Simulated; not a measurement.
# MgCd3S4: further runs on a relaxed guess, part 2 of 2

Aim: for this structure of MgCd3S4, compute bands, density of states and charges, tighten the relaxation and test it by its phonons.

DFT PBE, scalar-relativistic, plane waves, PAW.

## Step 4: Phonon dispersion

Input file input.yaml:

```yaml
crystal:
  lattice:
    - [3.8443446629, 0.0, 0.0]
    - [0.0, 3.8443446629, 0.0]
    - [0.0, 0.0, 10.8934740858]
  atoms:
    - { symbol: Mg, position: [0.0, 0.0, 0.0] }
    - { symbol: Cd, position: [0.5, 0.5, 0.2473622934] }
    - { symbol: Cd, position: [0.0, 0.0, 0.5] }
    - { symbol: Cd, position: [0.5, 0.5, 0.7526377066] }
    - { symbol: S, position: [0.0, 0.0, 0.2437317241] }
    - { symbol: S, position: [0.5, 0.5, 0.5] }
    - { symbol: S, position: [0.0, 0.0, 0.7562682759] }
    - { symbol: S, position: [0.5, 0.5, 0.0] }
basis:
  ecutwfc: 420
kpoints:
  mp_grid: { grid: [10, 10, 4] }
hamiltonian:
  xc: pbe
scf:
  occupations: { method: fixed }
output:
  eigenvalues: true
phonons:
  method: dfpt
  dielectric: true
  rigid_motions: translations
  eigenvectors: true
  qmesh: [2, 2, 1]
  temperatures: { t_max: 1000, t_step: 100 }
  qpath:
    path:
      - [[0.0, 0.0, 0.0], [0.0, 0.5, 0.0], [0.5, 0.5, 0.0], [0.0, 0.0, 0.0], [0.0, 0.0, 0.5], [0.0, 0.5, 0.5], [0.5, 0.5, 0.5], [0.0, 0.0, 0.5]]
      - [[0.0, 0.5, 0.0], [0.0, 0.5, 0.5]]
      - [[0.5, 0.5, 0.0], [0.5, 0.5, 0.5]]
    npoints: 8
```

Launch:

```sh
$ dft run input.yaml --threads 1 --pin off --max-ram 2560MiB --backend cpu --events-out ev --progress --plain --runs-dir out
```

The log of the run:

```text
Warning: phonons: the dynamical matrix that this run interpolates holds no multipole term above the dipole-dipole one, and a site of this crystal is no centre of inversion, so its interpolated transverse optical and acoustic branches and sound speeds can stay off near Gamma, and the density of states and the thermodynamics with them. What a run solves at a wave vector of phonons.qpoints, Gamma apart, where the deck admits one, is free of this, and under fd what a larger phonons.supercell samples
Warning: RAYON_NUM_THREADS=1 ignored (pool sized by the plan → 1); use --threads N
Engine: dft, x86_64-unknown-linux-gnu
Pseudopotentials: kind: paw
Pseudopotential: Mg, paw, valence charge 10, recommended cutoff 420 eV (normal), Mg.paw
Pseudopotential: Cd, paw, valence charge 20, recommended cutoff 420 eV (normal), Cd.paw
Pseudopotential: S, paw, valence charge 6, recommended cutoff 420 eV (normal), S.paw
Functional definition: PBE
  parameter kappa = 0.804
  parameter beta = 0.06672455060314922
  exchange = pbe_x(kappa = kappa, mu = beta*pi^2/3)
  correlation = pbe_c(beta = beta)
Crystal: 8 atoms, lattice volume = 160.994 Å³
Basis set: ecut = 420 eV, 3173 PW (Γ), exchange–correlation on 54×54×150 points (8 copies of the dense FFT grid, shifted against one another)
Bands: 57, of which v1, the nominal top of the filled ones, is band 47 counted from 1 (46 counted from 0)
Symmetry: 16 space group operations
k-points: 132 of 400 (irreducible under 2 space group operations, time reversal used)
Non-local potential: Mg, projectors of the file, l = 0: 3, l = 1: 2, l = 2: 1
Non-local potential: Cd, projectors of the file, l = 0: 3, l = 1: 2, l = 2: 2, l = 3: 1
Non-local potential: S, projectors of the file, l = 0: 2, l = 1: 2, l = 2: 2
PAW form: soft (Blöchl's): semilocal exchange-correlation on the pseudo side does not see the compensation charge
PAW one-centre angular grid: Mg, 110 points (default); XC on 64 Gauss nodes
PAW one-centre angular grid: Cd, 590 points (default); XC on 64 Gauss nodes
PAW one-centre angular grid: S, 110 points (default); XC on 64 Gauss nodes
Initial density: superposition of atomic densities (neutral atoms: chi_scale 0, normalization atom), corrected by the library's trained network
Initial wavefunctions: pseudopotential atomic-orbital guess
Functional: x = pbe(κ = 0.804, μ = 0.2195149727645171), c = pbe(β = 0.06672455060314922)
SCF iter   1: F=—  HF=-30301.300051 eV  |F-HF|=—  |Δ(HF+E_count)|=         —  Δρ=1.01e-3  dr2=6.09e-3  ethr=1.77e-3  ⟨swp⟩=4.7  Hψ=22734  notcnv=0  defer=955
preconditioner: auto → Resta (q_TF=auto, 2.494 Å⁻¹)  ε∞=5.2  [insulator: Δε(μ)=0.273 eV  Ē_g=11.268 eV  n_scr=48 (ndim 8)  ℏωp=23.0 eV  f_vac=0.001  ε∞_Penn≈5.2]
SCF iter   2: F=—  HF=-30301.300578 eV  |F-HF|=—  |Δ(HF+E_count)|=   5.26e-4  Δρ=5.73e-4  dr2=1.54e-3  ethr=6.48e-6  ⟨swp⟩=2.2  Hψ=12918  notcnv=0  defer=1056
SCF iter   3: F=—  HF=-30301.300406 eV  |F-HF|=—  |Δ(HF+E_count)|=   1.71e-4  Δρ=2.03e-4  dr2=1.48e-4  ethr=1.64e-6  ⟨swp⟩=2.0  Hψ=9442  notcnv=0  defer=1054
SCF iter   4: F=—  HF=-30301.300395 eV  |F-HF|=—  |Δ(HF+E_count)|=   1.10e-5  Δρ=4.55e-5  dr2=5.64e-6  ethr=1.57e-7  ⟨swp⟩=2.0  Hψ=10572  notcnv=0  defer=772
SCF iter   5: F=—  HF=-30301.300422 eV  |F-HF|=—  |Δ(HF+E_count)|=   2.67e-5  Δρ=2.19e-5  dr2=6.42e-7  ethr=6.00e-9  ⟨swp⟩=2.0  Hψ=12527  notcnv=0  defer=677
SCF iter   6: F=—  HF=-30301.300422 eV  |F-HF|=—  |Δ(HF+E_count)|=   3.66e-9  Δρ=4.91e-6  dr2=3.21e-8  ethr=6.83e-10  ⟨swp⟩=2.0  Hψ=13016  notcnv=0  defer=677
SCF iter   7: F=—  HF=-30301.300422 eV  |F-HF|=—  |Δ(HF+E_count)|=   2.99e-8  Δρ=1.49e-6  dr2=3.51e-9  ethr=3.41e-11  ⟨swp⟩=2.0  Hψ=12527  notcnv=0  defer=677
SCF iter   8: F=—  HF=-30301.300422 eV  |F-HF|=—  |Δ(HF+E_count)|=  5.06e-10  Δρ=3.88e-7  dr2=2.25e-10  ethr=3.74e-12  ⟨swp⟩=2.0  Hψ=12555  notcnv=0  defer=677
SCF iter   9: F=-30301.300422 eV  HF=-30301.300422 eV  |F-HF|=3.64e-12  |Δ(HF+E_count)|=  1.42e-10  Δρ=7.45e-8  dr2=9.10e-12  ethr=1.00e-12  ⟨swp⟩=13.6  Hψ=44663  notcnv=0
SCF 1 converged in 9 iterations: F = -30301.300422 eV  dr2 = 9.10e-12
NSCF: frozen V_eff on 102 k-points
DFPT response loops at Γ: preconditioner auto → Resta (q_TF=auto, 2.494 Å⁻¹)  ε∞=15.4 (no band partly filled); β = 1.00, the filter's whole step (`scf.mixing.beta` (0.50) is not read by the response loops at its default; to damp them type it under 1.00, their step now; it binds the ground state too); Broyden in place of MSR1
the run's response loops start from zero, take more passes and end by a threshold: the memory limit or budget leaves too little room for the subspace of the ground state's own states beside the solves, or none could be made (phonons.method)
WARN: field response: the 10×10×4 k-mesh looks too coarse for the field response at k = (0.0000, 0.0000, 0.0000), direct gap 1.165 eV: take ε∞, Z* and everything formed from them as unconverged in the mesh. The response there varies over an interband length of 3.23 Å as this mesh's differences read it, which a coarse mesh reads short; the mesh's real-space period, 38.4 Å, is under 14 times that, 45.2 Å: for the points inside a basis there was no room: the run's memory limit does not hold the making of the basis; else type a denser kpoints.mp_grid, and compare
```

Wall time 61 min (1 thread of AMD EPYC (Zen 3), shared host).

It was stopped at the time limit.

## Step 5: Phonons at the zone centre

Edit input.yaml of step 4 so:

```diff
@@ -29,9 +29 @@
   eigenvectors: true
-  qmesh: [2, 2, 1]
-  temperatures: { t_max: 1000, t_step: 100 }
-  qpath:
-    path:
-      - [[0.0, 0.0, 0.0], [0.0, 0.5, 0.0], [0.5, 0.5, 0.0], [0.0, 0.0, 0.0], [0.0, 0.0, 0.5], [0.0, 0.5, 0.5], [0.5, 0.5, 0.5], [0.0, 0.0, 0.5]]
-      - [[0.0, 0.5, 0.0], [0.0, 0.5, 0.5]]
-      - [[0.5, 0.5, 0.0], [0.5, 0.5, 0.5]]
-    npoints: 8
```

Launch:

```sh
$ dft run input.yaml --threads 1 --pin off --max-ram 2560MiB --backend cpu --events-out ev --progress --plain --runs-dir out
```

The log of the run:

```text
Warning: RAYON_NUM_THREADS=1 ignored (pool sized by the plan → 1); use --threads N
[... 10 set-up lines as earlier in the session ...]
Crystal: 8 atoms, lattice volume = 160.994 Å³
Basis set: ecut = 420 eV, 3173 PW (Γ), exchange–correlation on 54×54×150 points (8 copies of the dense FFT grid, shifted against one another)
Bands: 57, of which v1, the nominal top of the filled ones, is band 47 counted from 1 (46 counted from 0)
[... 1 set-up line as earlier in the session ...]
k-points: 132 of 400 (irreducible under 2 space group operations, time reversal used)
[... 10 set-up lines as earlier in the session ...]
SCF iter   1: F=—  HF=-30301.300051 eV  |F-HF|=—  |Δ(HF+E_count)|=         —  Δρ=1.01e-3  dr2=6.09e-3  ethr=1.77e-3  ⟨swp⟩=4.7  Hψ=22734  notcnv=0  defer=955
preconditioner: auto → Resta (q_TF=auto, 2.494 Å⁻¹)  ε∞=5.2  [insulator: Δε(μ)=0.273 eV  Ē_g=11.268 eV  n_scr=48 (ndim 8)  ℏωp=23.0 eV  f_vac=0.001  ε∞_Penn≈5.2]
SCF iter   2: F=—  HF=-30301.300578 eV  |F-HF|=—  |Δ(HF+E_count)|=   5.26e-4  Δρ=5.73e-4  dr2=1.54e-3  ethr=6.48e-6  ⟨swp⟩=2.2  Hψ=12918  notcnv=0  defer=1056
SCF iter   3: F=—  HF=-30301.300406 eV  |F-HF|=—  |Δ(HF+E_count)|=   1.71e-4  Δρ=2.03e-4  dr2=1.48e-4  ethr=1.64e-6  ⟨swp⟩=2.0  Hψ=9442  notcnv=0  defer=1054
SCF iter   4: F=—  HF=-30301.300395 eV  |F-HF|=—  |Δ(HF+E_count)|=   1.10e-5  Δρ=4.55e-5  dr2=5.64e-6  ethr=1.57e-7  ⟨swp⟩=2.0  Hψ=10572  notcnv=0  defer=772
SCF iter   5: F=—  HF=-30301.300422 eV  |F-HF|=—  |Δ(HF+E_count)|=   2.67e-5  Δρ=2.19e-5  dr2=6.42e-7  ethr=6.00e-9  ⟨swp⟩=2.0  Hψ=12527  notcnv=0  defer=677
SCF iter   6: F=—  HF=-30301.300422 eV  |F-HF|=—  |Δ(HF+E_count)|=   3.66e-9  Δρ=4.91e-6  dr2=3.21e-8  ethr=6.83e-10  ⟨swp⟩=2.0  Hψ=13016  notcnv=0  defer=677
SCF iter   7: F=—  HF=-30301.300422 eV  |F-HF|=—  |Δ(HF+E_count)|=   2.99e-8  Δρ=1.49e-6  dr2=3.51e-9  ethr=3.41e-11  ⟨swp⟩=2.0  Hψ=12527  notcnv=0  defer=677
SCF iter   8: F=—  HF=-30301.300422 eV  |F-HF|=—  |Δ(HF+E_count)|=  5.06e-10  Δρ=3.88e-7  dr2=2.25e-10  ethr=3.74e-12  ⟨swp⟩=2.0  Hψ=12555  notcnv=0  defer=677
SCF iter   9: F=-30301.300422 eV  HF=-30301.300422 eV  |F-HF|=3.64e-12  |Δ(HF+E_count)|=  1.42e-10  Δρ=7.45e-8  dr2=9.10e-12  ethr=1.00e-12  ⟨swp⟩=13.6  Hψ=44663  notcnv=0
SCF 1 converged in 9 iterations: F = -30301.300422 eV  dr2 = 9.10e-12
NSCF: frozen V_eff on 102 k-points
DFPT response loops at Γ: preconditioner auto → Resta (q_TF=auto, 2.494 Å⁻¹)  ε∞=15.4 (no band partly filled); β = 1.00, the filter's whole step (`scf.mixing.beta` (0.50) is not read by the response loops at its default; to damp them type it under 1.00, their step now; it binds the ground state too); Broyden in place of MSR1
the run's response loops start from zero, take more passes and end by a threshold: the memory limit or budget leaves too little room for the subspace of the ground state's own states beside the solves, or none could be made (phonons.method)
WARN: field response: the 10×10×4 k-mesh looks too coarse for the field response at k = (0.0000, 0.0000, 0.0000), direct gap 1.165 eV: take ε∞, Z* and everything formed from them as unconverged in the mesh. The response there varies over an interband length of 3.23 Å as this mesh's differences read it, which a coarse mesh reads short; the mesh's real-space period, 38.4 Å, is under 14 times that, 45.2 Å: for the points inside a basis there was no room: the run's memory limit does not hold the making of the basis; else type a denser kpoints.mp_grid, and compare
```

Run time: 21 min. Hardware: 1 thread of AMD EPYC (Zen 3), shared host.

Time ran out before the run ended; nothing from it is used below.

## Step 6: Outcome

This closing draws on all 2 parts.

| quantity | value |
| --- | --- |
| gap | 0.25 eV, indirect on the path |
| Bader charges | Mg +1.66, Cd +0.93 to +0.94, S -1.41 to -0.93 e |

In words: It has a gap of 0.25 eV, with the valence top at X and the conduction bottom at M on the path. Of the projected weight, the top eV of the valence band is S 3p (95 %), and the lowest eV of the conduction band Cd 5s (76 %). Bader charges of up to 1.7 e point to polar bonding.
